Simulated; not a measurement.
# Ti: a two-dimensional strain map, part 2 of 2

Aim: for Ti, map the energy over biaxial and axial strain.

DFT PBEsol, scalar-relativistic, plane waves, PAW. The steps go on from the part before.

### 17 p = 0.000, q = -0.040

Input file input.yaml:

```yaml
crystal:
  lattice:
    - [-1.641, 1.641, 1.57536]
    - [1.641, -1.641, 1.57536]
    - [1.641, 1.641, -1.57536]
  atoms:
    - { symbol: Ti, position: [0.0, 0.0, 0.0] }
basis:
  ecutwfc: 420
kpoints:
  mp_grid: { grid: [20, 20, 20] }
hamiltonian:
  xc: pbesol
scf:
  occupations: { method: gaussian, width: 0.15 }
output:
  forces: true
  stress: true
  eigenvalues: true
```

Launch:

```
dft run input.yaml --threads 1 --pin off --max-ram 2560MiB --backend cpu --events-out ev --progress --plain --runs-dir out
```

Standard output (excerpt; [...] marks lines left out):

```text
[...]
SCF converged after 6 iterations
Free energy (F): -2473.802543 eV
[...]
E sigma→0 (E₀):  -2473.789869 eV
Entropy (-TS):   -0.025349 eV (-25.349 meV/atom)
Fermi energy:    13.365841 eV
[...]
--- Forces (eV/Å), atoms counted from 1 ---
  atom   1  Ti     0.00000000     0.00000000     0.00000000
[...]
--- Stress (GPa, compression-positive) ---
       -2.282601      -0.000000       0.000000
       -0.000000      -2.282601       0.000000
        0.000000       0.000000      -3.485550
  P = ⅓ Tr σ = -2.6836 GPa (-26.836 kbar)
--- Band table (eV; the first three rows and the last of 641) ---
  k-point 0: bands = ["-42.8490", "-18.7878", "-18.7861", "-18.7861", "7.3813", "14.1727", "14.4812", "14.4812", "16.0048", "16.3685"]
[...]
```

Run time: 5.8 s. Hardware: 1 thread of Arm Neoverse V1, shared host; peak memory 0.39 GiB.

### 18 At p = 0.000, q = 0.040

input.yaml, as its differences from that of step 17:

```diff
@@ -2,5 +2,5 @@
   lattice:
-    - [-1.641, 1.641, 1.57536]
-    - [1.641, -1.641, 1.57536]
-    - [1.641, 1.641, -1.57536]
+    - [-1.641, 1.641, 1.70664]
+    - [1.641, -1.641, 1.70664]
+    - [1.641, 1.641, -1.70664]
   atoms:
```

Launch:

```
dft run input.yaml --threads 1 --pin off --max-ram 2560MiB --backend cpu --events-out ev --progress --plain --runs-dir out
```

Standard output (excerpt; [...] marks lines left out):

```text
[...]
SCF converged after 6 iterations
Free energy (F): -2473.744638 eV
[...]
E sigma→0 (E₀):  -2473.730334 eV
Entropy (-TS):   -0.028608 eV (-28.608 meV/atom)
Fermi energy:    12.144536 eV
[...]
--- Forces (eV/Å), atoms counted from 1 ---
  atom   1  Ti    -0.00000000     0.00000000     0.00000000
[...]
--- Stress (GPa, compression-positive) ---
      -10.196206       0.000000      -0.000000
        0.000000     -10.196206      -0.000000
       -0.000000      -0.000000      -9.267389
  P = ⅓ Tr σ = -9.8866 GPa (-98.866 kbar)
--- Band table (eV; the first three rows and the last of 641) ---
  k-point 0: bands = ["-44.2369", "-20.2619", "-20.2619", "-20.2582", "6.3244", "12.9984", "12.9984", "13.2491", "14.5741", "14.8647"]
[...]
```

Wall time 6.1 s (1 thread of Arm Neoverse V1, shared host); peak memory 0.39 GiB.

### 19 Point p = 0.040, q = -0.080

input.yaml, as its differences from that of step 18:

```diff
@@ -2,5 +2,5 @@
   lattice:
-    - [-1.641, 1.641, 1.70664]
-    - [1.641, -1.641, 1.70664]
-    - [1.641, 1.641, -1.70664]
+    - [-1.70664, 1.70664, 1.50972]
+    - [1.70664, -1.70664, 1.50972]
+    - [1.70664, 1.70664, -1.50972]
   atoms:
```

Launch:

```
dft run input.yaml --threads 1 --pin off --max-ram 2560MiB --backend cpu --events-out ev --progress --plain --runs-dir out
```

Standard output (excerpt; [...] marks lines left out):

```text
[...]
SCF converged after 6 iterations
Free energy (F): -2473.796538 eV
[...]
E sigma→0 (E₀):  -2473.784349 eV
Entropy (-TS):   -0.024378 eV (-24.378 meV/atom)
Fermi energy:    12.836120 eV
[...]
--- Forces (eV/Å), atoms counted from 1 ---
  atom   1  Ti    -0.00000000    -0.00000000     0.00000000
[...]
--- Stress (GPa, compression-positive) ---
       -5.767560      -0.000000       0.000000
       -0.000000      -5.767560      -0.000000
        0.000000      -0.000000      -6.958206
  P = ⅓ Tr σ = -6.1644 GPa (-61.644 kbar)
--- Band table (eV; the first three rows and the last of 641) ---
  k-point 0: bands = ["-43.4863", "-19.4674", "-19.4674", "-19.4559", "6.8969", "13.2276", "14.1620", "14.1620", "14.8816", "15.9561"]
[...]
```

Wall time 6.3 s (1 thread of Arm Neoverse V1, shared host); peak memory 0.39 GiB.

### 20 Point p = 0.040, q = 0.000

Input file input.yaml:

```yaml
crystal:
  lattice:
    - [-1.70664, 1.70664, 1.641]
    - [1.70664, -1.70664, 1.641]
    - [1.70664, 1.70664, -1.641]
  atoms:
    - { symbol: Ti, position: [0.0, 0.0, 0.0] }
basis:
  ecutwfc: 420
kpoints:
  mp_grid: { grid: [20, 20, 20] }
hamiltonian:
  xc: pbesol
scf:
  occupations: { method: gaussian, width: 0.15 }
output:
  forces: true
  stress: true
  eigenvalues: true
  write_density: true
  write_potential: true
  elf: true
  volumetric_format: npy
```

Launch:

```
dft run input.yaml --threads 1 --pin off --max-ram 2560MiB --backend cpu --events-out ev --progress --plain --runs-dir out
```

Standard output (excerpt; [...] marks lines left out):

```text
Warning: RAYON_NUM_THREADS=1 ignored (pool sized by the plan → 1); use --threads N
[...]
[... 3 set-up lines as earlier in the session ...]
[...]
Crystal: 1 atoms, lattice volume = 19.118 Å³
Basis set: ecut = 420 eV, 373 PW (Γ), exchange–correlation on 40×40×40 points (8 copies of the dense FFT grid, shifted against one another)
[...]
Fermi energy:    11.577716 eV
[...]
--- Forces (eV/Å), atoms counted from 1 ---
  atom   1  Ti    -0.00000000    -0.00000000     0.00000000
[...]
--- Stress (GPa, compression-positive) ---
      -12.272571      -0.000000      -0.000000
       -0.000000     -12.272571       0.000000
       -0.000000       0.000000     -13.509771
  P = ⅓ Tr σ = -12.6850 GPa (-126.850 kbar)
--- Band table (eV; the first three rows and the last of 641) ---
  k-point 0: bands = ["-44.8880", "-20.9486", "-20.9443", "-20.9443", "5.8457", "12.3088", "12.5610", "12.5610", "13.8882", "14.1822"]
[...]
```

Run time: 9.5 s. Hardware: 1 thread of Arm Neoverse V1, shared host; peak memory 0.4 GiB.

The maps below are laid out on this run's own conventional cell (a, b, c = 3.413, 3.413, 3.282 Å).

Density in a lattice plane of the grid's cell (edges 3.41 and 3.28 Å, at 0.000 of the third edge), which holds Ti.

Ten even steps from ' ' (0.15 e/Å³) to '@' (10.20 e/Å³):
```
@@@@##++--..                          ..--++##@@
####**==::..                          ..::==**##
++==--::..                              ..::--==
::::....                                  ....::
                                                
                                                
                                                
                                                
                                                
                                                
                                                
                                                
                                                
                                                
                                                
::::....                                  ....::
++==--::..                              ..::--==
####**==::..                          ..::==**##
@@@@##++--..                          ..--++##@@
@@@@%%**--..                          ..--**%%@@
```
Columns run along the first of these edges and rows up along the second, over one cell in 24 and 20 even steps from the bottom left corner. Atoms in the plane (fractional): Ti at (0.00, 0.00).

ELF in the same plane.

Values, 12 rows by 12 columns:
```
0.25 0.47 0.61 0.27 0.13 0.36 0.53 0.36 0.13 0.27 0.61 0.47
0.60 0.59 0.42 0.16 0.18 0.43 0.57 0.43 0.18 0.16 0.42 0.59
0.38 0.30 0.15 0.15 0.32 0.52 0.59 0.52 0.32 0.15 0.15 0.30
0.14 0.15 0.19 0.32 0.48 0.55 0.57 0.55 0.48 0.32 0.19 0.15
0.28 0.32 0.42 0.52 0.57 0.55 0.53 0.55 0.57 0.52 0.42 0.32
0.44 0.48 0.56 0.61 0.59 0.54 0.51 0.54 0.59 0.61 0.56 0.48
0.28 0.32 0.42 0.52 0.57 0.55 0.53 0.55 0.57 0.52 0.42 0.32
0.14 0.15 0.19 0.32 0.48 0.55 0.57 0.55 0.48 0.32 0.19 0.15
0.38 0.30 0.15 0.15 0.32 0.52 0.59 0.52 0.32 0.15 0.15 0.30
0.60 0.59 0.42 0.16 0.18 0.43 0.57 0.43 0.18 0.16 0.42 0.59
0.25 0.47 0.61 0.27 0.13 0.36 0.53 0.36 0.13 0.27 0.61 0.47
0.00 0.28 0.64 0.33 0.12 0.33 0.51 0.33 0.12 0.33 0.64 0.28
```
Columns run along the first of these edges and rows up along the second, over one cell in 12 and 12 even steps from the bottom left corner. Atoms in the plane (fractional): Ti at (0.00, 0.00).

Both are smooth fields of the valence electrons: close to the nuclei they are not physical.

Maxima of ELF outside the ion cores: 0.61 between the atoms, 1.9 Å from Ti.

### 21 p = 0.040, q = 0.080

input.yaml, as its differences from that of step 20:

```diff
@@ -2,5 +2,5 @@
   lattice:
-    - [-1.70664, 1.70664, 1.641]
-    - [1.70664, -1.70664, 1.641]
-    - [1.70664, 1.70664, -1.641]
+    - [-1.70664, 1.70664, 1.77228]
+    - [1.70664, -1.70664, 1.77228]
+    - [1.70664, 1.70664, -1.77228]
   atoms:
```

Launch:

```
dft run input.yaml --threads 1 --pin off --max-ram 2560MiB --backend cpu --events-out ev --progress --plain --runs-dir out
```

Standard output (excerpt; [...] marks lines left out):

```text
[...]
SCF converged after 6 iterations
Free energy (F): -2473.549609 eV
[...]
E sigma→0 (E₀):  -2473.532741 eV
Entropy (-TS):   -0.033737 eV (-33.737 meV/atom)
Fermi energy:    10.522049 eV
[...]
--- Forces (eV/Å), atoms counted from 1 ---
  atom   1  Ti    -0.00000000     0.00000000     0.00000000
[...]
--- Stress (GPa, compression-positive) ---
      -17.276345       0.000000       0.000000
        0.000000     -17.276345       0.000000
        0.000000       0.000000     -16.278470
  P = ⅓ Tr σ = -16.9437 GPa (-169.437 kbar)
--- Band table (eV; the first three rows and the last of 641) ---
  k-point 0: bands = ["-46.1079", "-22.2223", "-22.2223", "-22.2171", "4.9738", "11.2770", "11.2770", "11.4828", "12.6402", "12.8764"]
[...]
```

Run time: 11 s. Hardware: 1 thread of Arm Neoverse V1, shared host; peak memory 0.41 GiB.

Axes a, b and c in the maps are those of this run's conventional cell (a, b, c = 3.413, 3.413, 3.545 Å).

Density in a lattice plane of the grid's cell (edges 3.41 and 3.54 Å, at 0.000 of the third edge), which holds Ti.

Ten even steps from '0' (0.14 e/Å³) to '9' (10.19 e/Å³):
```
997531000000000000013579
775421000000000000012457
443210000000000000001234
111000000000000000000011
000000000000000000000000
000000000000000000000000
000000000000000000000000
000000000000000000000000
000000000000000000000000
000000000000000000000000
000000000000000000000000
000000000000000000000000
000000000000000000000000
000000000000000000000000
000000000000000000000000
111000000000000000000011
443210000000000000001234
775421000000000000012457
997531000000000000013579
998631000000000000013689
```
Columns run along the first of these edges and rows up along the second, over one cell in 24 and 20 even steps from the bottom left corner. Atoms in the plane (fractional): Ti at (0.00, 0.00).

ELF in the same plane.

Ten even steps from '0' (0.00) to '9' (0.65):
```
125897421346764312479852
678996322357875322369987
999864222468886422247899
776542223578987532224567
443222235789998753222234
221223457889998875432212
222345678888888887654322
445567788888888888776554
777788888877777888888777
888889988877777888998888
777788888877777888888777
445567788888888888776554
222345678888888887654322
221223457889998875432212
443222235789998753222234
776542223578987532224567
999874222468886422246899
678996322357875322369987
125897421346764312479852
004798521246764212589740
```
Columns run along the first of these edges and rows up along the second, over one cell in 24 and 20 even steps from the bottom left corner. Atoms in the plane (fractional): Ti at (0.00, 0.00).

Both are smooth fields of the valence electrons: close to the nuclei they are not physical.

The highest ELF values outside the cores: 0.61 between the atoms, 1.9 Å from Ti.

### 22 p = 0.080, q = -0.040

Input file input.yaml:

```yaml
crystal:
  lattice:
    - [-1.77228, 1.77228, 1.57536]
    - [1.77228, -1.77228, 1.57536]
    - [1.77228, 1.77228, -1.57536]
  atoms:
    - { symbol: Ti, position: [0.0, 0.0, 0.0] }
basis:
  ecutwfc: 420
kpoints:
  mp_grid: { grid: [20, 20, 20] }
hamiltonian:
  xc: pbesol
scf:
  occupations: { method: gaussian, width: 0.15 }
output:
  forces: true
  stress: true
  eigenvalues: true
```

Launch:

```
dft run input.yaml --threads 1 --pin off --max-ram 2560MiB --backend cpu --events-out ev --progress --plain --runs-dir out
```

Standard output (excerpt; [...] marks lines left out):

```text
[...]
SCF converged after 6 iterations
Free energy (F): -2473.646268 eV
[...]
E sigma→0 (E₀):  -2473.631922 eV
Entropy (-TS):   -0.028691 eV (-28.691 meV/atom)
Fermi energy:    11.111182 eV
[...]
--- Forces (eV/Å), atoms counted from 1 ---
  atom   1  Ti    -0.00000000     0.00000000     0.00000000
[...]
--- Stress (GPa, compression-positive) ---
      -14.359637      -0.000000       0.000000
       -0.000000     -14.359637       0.000000
        0.000000      -0.000000     -15.575038
  P = ⅓ Tr σ = -14.7648 GPa (-147.648 kbar)
--- Band table (eV; the first three rows and the last of 641) ---
  k-point 0: bands = ["-45.4493", "-21.5335", "-21.5335", "-21.5304", "5.4437", "11.4998", "12.2649", "12.2649", "12.9364", "13.8049"]
[...]
```

Run time: 7.1 s. Hardware: 1 thread of Arm Neoverse V1, shared host; peak memory 0.4 GiB.

### 23 p = 0.080, q = 0.040

input.yaml, as its differences from that of step 22:

```diff
@@ -2,5 +2,5 @@
   lattice:
-    - [-1.77228, 1.77228, 1.57536]
-    - [1.77228, -1.77228, 1.57536]
-    - [1.77228, 1.77228, -1.57536]
+    - [-1.77228, 1.77228, 1.70664]
+    - [1.77228, -1.77228, 1.70664]
+    - [1.77228, 1.77228, -1.70664]
   atoms:
```

Launch:

```
dft run input.yaml --threads 1 --pin off --max-ram 2560MiB --backend cpu --events-out ev --progress --plain --runs-dir out
```

Standard output (excerpt; [...] marks lines left out):

```text
Warning: RAYON_NUM_THREADS=1 ignored (pool sized by the plan → 1); use --threads N
[...]
[... 3 set-up lines as earlier in the session ...]
[...]
Crystal: 1 atoms, lattice volume = 21.442 Å³
Basis set: ecut = 420 eV, 413 PW (Γ), exchange–correlation on 48×48×48 points (8 copies of the dense FFT grid, shifted against one another)
[...]
Fermi energy:    10.030687 eV
[...]
--- Forces (eV/Å), atoms counted from 1 ---
  atom   1  Ti    -0.00000000     0.00000000    -0.00000000
[...]
--- Stress (GPa, compression-positive) ---
      -18.117576       0.000000       0.000000
        0.000000     -18.117576       0.000000
        0.000000      -0.000000     -19.290803
  P = ⅓ Tr σ = -18.5087 GPa (-185.087 kbar)
--- Band table (eV; the first three rows and the last of 641) ---
  k-point 0: bands = ["-46.6782", "-22.8168", "-22.8109", "-22.8109", "4.5768", "10.6795", "10.8865", "10.8865", "12.0433", "12.2825"]
[...]
```

Wall time 8.1 s (1 thread of Arm Neoverse V1, shared host); peak memory 0.41 GiB.

### 24 Point p = -0.040, q = -0.040

input.yaml, as its differences from that of step 23:

```diff
@@ -2,5 +2,5 @@
   lattice:
-    - [-1.77228, 1.77228, 1.70664]
-    - [1.77228, -1.77228, 1.70664]
-    - [1.77228, 1.77228, -1.70664]
+    - [-1.57536, 1.57536, 1.57536]
+    - [1.57536, -1.57536, 1.57536]
+    - [1.57536, 1.57536, -1.57536]
   atoms:
```

Launch:

```
dft run input.yaml --threads 1 --pin off --max-ram 2560MiB --backend cpu --events-out ev --progress --plain --runs-dir out
```

Standard output (excerpt; [...] marks lines left out):

```text
[...]
SCF converged after 6 iterations
Free energy (F): -2473.785601 eV
[...]
E sigma→0 (E₀):  -2473.774572 eV
Entropy (-TS):   -0.022058 eV (-22.058 meV/atom)
Fermi energy:    14.697268 eV
[...]
--- Forces (eV/Å), atoms counted from 1 ---
  atom   1  Ti    -0.00000000    -0.00000000    -0.00000000
[...]
--- Stress (GPa, compression-positive) ---
        6.961538      -0.000000       0.000000
        0.000000       6.961538      -0.000000
       -0.000000       0.000000       6.961538
  P = ⅓ Tr σ = 6.9615 GPa (69.615 kbar)
--- Band table (eV; the first three rows and the last of 256) ---
  k-point 0: bands = ["-41.3496", "-17.1718", "-17.1718", "-17.1718", "8.5801", "15.7795", "15.7795", "15.7795", "17.8014", "17.8014"]
[...]
```

Wall time 2.4 s (1 thread of Arm Neoverse V1, shared host); peak memory 0.31 GiB.

### 25 Point p = -0.040, q = 0.040

input.yaml, as its differences from that of step 24:

```diff
@@ -2,5 +2,5 @@
   lattice:
-    - [-1.57536, 1.57536, 1.57536]
-    - [1.57536, -1.57536, 1.57536]
-    - [1.57536, 1.57536, -1.57536]
+    - [-1.57536, 1.57536, 1.70664]
+    - [1.57536, -1.57536, 1.70664]
+    - [1.57536, 1.57536, -1.70664]
   atoms:
```

Launch:

```
dft run input.yaml --threads 1 --pin off --max-ram 2560MiB --backend cpu --events-out ev --progress --plain --runs-dir out
```

Standard output (excerpt; [...] marks lines left out):

```text
[...]
SCF converged after 6 iterations
Free energy (F): -2473.805686 eV
[...]
E sigma→0 (E₀):  -2473.792728 eV
Entropy (-TS):   -0.025917 eV (-25.917 meV/atom)
Fermi energy:    13.405855 eV
[...]
--- Forces (eV/Å), atoms counted from 1 ---
  atom   1  Ti    -0.00000000     0.00000000    -0.00000000
[...]
--- Stress (GPa, compression-positive) ---
       -2.860047       0.000000       0.000000
        0.000000      -2.860047      -0.000000
        0.000000       0.000000      -1.400245
  P = ⅓ Tr σ = -2.3734 GPa (-23.734 kbar)
--- Band table (eV; the first three rows and the last of 641) ---
  k-point 0: bands = ["-42.8279", "-18.7654", "-18.7654", "-18.7598", "7.4036", "14.2421", "14.2421", "14.7929", "15.8551", "16.4935"]
[...]
```

Run time: 5.8 s. Hardware: 1 thread of Arm Neoverse V1, shared host; peak memory 0.39 GiB.

### 26 Point p = 0.040, q = -0.040

input.yaml, as its differences from that of step 25:

```diff
@@ -2,5 +2,5 @@
   lattice:
-    - [-1.57536, 1.57536, 1.70664]
-    - [1.57536, -1.57536, 1.70664]
-    - [1.57536, 1.57536, -1.70664]
+    - [-1.70664, 1.70664, 1.57536]
+    - [1.70664, -1.70664, 1.57536]
+    - [1.70664, 1.70664, -1.57536]
   atoms:
```

Launch:

```
dft run input.yaml --threads 1 --pin off --max-ram 2560MiB --backend cpu --events-out ev --progress --plain --runs-dir out
```

Standard output (excerpt; [...] marks lines left out):

```text
[...]
SCF converged after 6 iterations
Free energy (F): -2473.752403 eV
[...]
E sigma→0 (E₀):  -2473.738631 eV
Entropy (-TS):   -0.027544 eV (-27.544 meV/atom)
Fermi energy:    12.180062 eV
[...]
--- Forces (eV/Å), atoms counted from 1 ---
  atom   1  Ti    -0.00000000     0.00000000    -0.00000000
[...]
--- Stress (GPa, compression-positive) ---
       -8.999944       0.000000       0.000000
        0.000000      -8.999944      -0.000000
        0.000000       0.000000     -11.187167
  P = ⅓ Tr σ = -9.7290 GPa (-97.290 kbar)
--- Band table (eV; the first three rows and the last of 641) ---
  k-point 0: bands = ["-44.2162", "-20.2399", "-20.2366", "-20.2366", "6.3452", "12.7532", "13.3128", "13.3128", "14.3849", "15.0358"]
[...]
```

Run time: 6.7 s. Hardware: 1 thread of Arm Neoverse V1, shared host; peak memory 0.39 GiB.

### 27 Point p = 0.040, q = 0.040

input.yaml, as its differences from that of step 26:

```diff
@@ -2,5 +2,5 @@
   lattice:
-    - [-1.70664, 1.70664, 1.57536]
-    - [1.70664, -1.70664, 1.57536]
-    - [1.70664, 1.70664, -1.57536]
+    - [-1.70664, 1.70664, 1.70664]
+    - [1.70664, -1.70664, 1.70664]
+    - [1.70664, 1.70664, -1.70664]
   atoms:
```

Launch:

```
dft run input.yaml --threads 1 --pin off --max-ram 2560MiB --backend cpu --events-out ev --progress --plain --runs-dir out
```

Standard output (excerpt; [...] marks lines left out):

```text
Warning: RAYON_NUM_THREADS=1 ignored (pool sized by the plan → 1); use --threads N
[...]
[... 3 set-up lines as earlier in the session ...]
[...]
Crystal: 1 atoms, lattice volume = 19.883 Å³
Basis set: ecut = 420 eV, 381 PW (Γ), exchange–correlation on 40×40×40 points (8 copies of the dense FFT grid, shifted against one another)
[...]
Fermi energy:    11.027010 eV
[...]
--- Forces (eV/Å), atoms counted from 1 ---
  atom   1  Ti    -0.00000000    -0.00000000     0.00000000
[...]
--- Stress (GPa, compression-positive) ---
      -15.067922      -0.000000      -0.000000
        0.000000     -15.067922      -0.000000
        0.000000       0.000000     -15.067922
  P = ⅓ Tr σ = -15.0679 GPa (-150.679 kbar)
--- Band table (eV; the first three rows and the last of 256) ---
  k-point 0: bands = ["-45.5161", "-21.6038", "-21.6038", "-21.6038", "5.3906", "11.8867", "11.8867", "11.8867", "13.3855", "13.3855"]
[...]
```

It took 3.1 s on 1 thread of Arm Neoverse V1, shared host; peak memory 0.32 GiB.

### 28 All points together

Energy above the undisturbed cell in meV/atom; points alike by symmetry are filled in, and a dash was not computed:

```csv
p \ q,-0.080,-0.040,0.000,0.040,0.080
-0.080,187.7,98.7,35.3,-8.0,-35.2
-0.040,33.7,-5.6,-24.2,-25.7,-13.9
0.000,-29.7,-22.6,0.0,35.3,80.9
0.040,-16.6,27.6,87.1,155.4,230.4
0.080,63.3,133.7,221.3,318.2,418.8
```

Pressure in GPa:

```
 p \ q  -0.080  -0.040  0.000  0.040  0.080
-0.080    27.8    20.1   13.6    8.2    3.5
-0.040    13.2     7.0    1.9   -2.4   -5.9
 0.000     2.1    -2.7   -6.7   -9.9  -12.5
 0.040    -6.2    -9.7  -12.7  -15.1  -16.9
 0.080   -12.1   -14.8  -16.9  -18.5  -19.8
```

### 29 Outcome

The summary covers parts 1 to 2.

| quantity | value |
| --- | --- |
| highest point | 418.8 meV/atom at (p, q) = (0.080, 0.080) |
| lowest point away from the origin | -35.2 meV/atom at (-0.080, 0.080) |

**Reading.** Of the points run, the lowest is (-0.080, 0.080), 35.2 meV/atom below the undisturbed cell, which was taken as given and not relaxed at this level. At |p| = |q| = 0.080, points where p and q have the same sign cost 303.2 meV/atom on average, those of opposite sign 14.1: stretching in the plane is cheaper with a contraction along z.
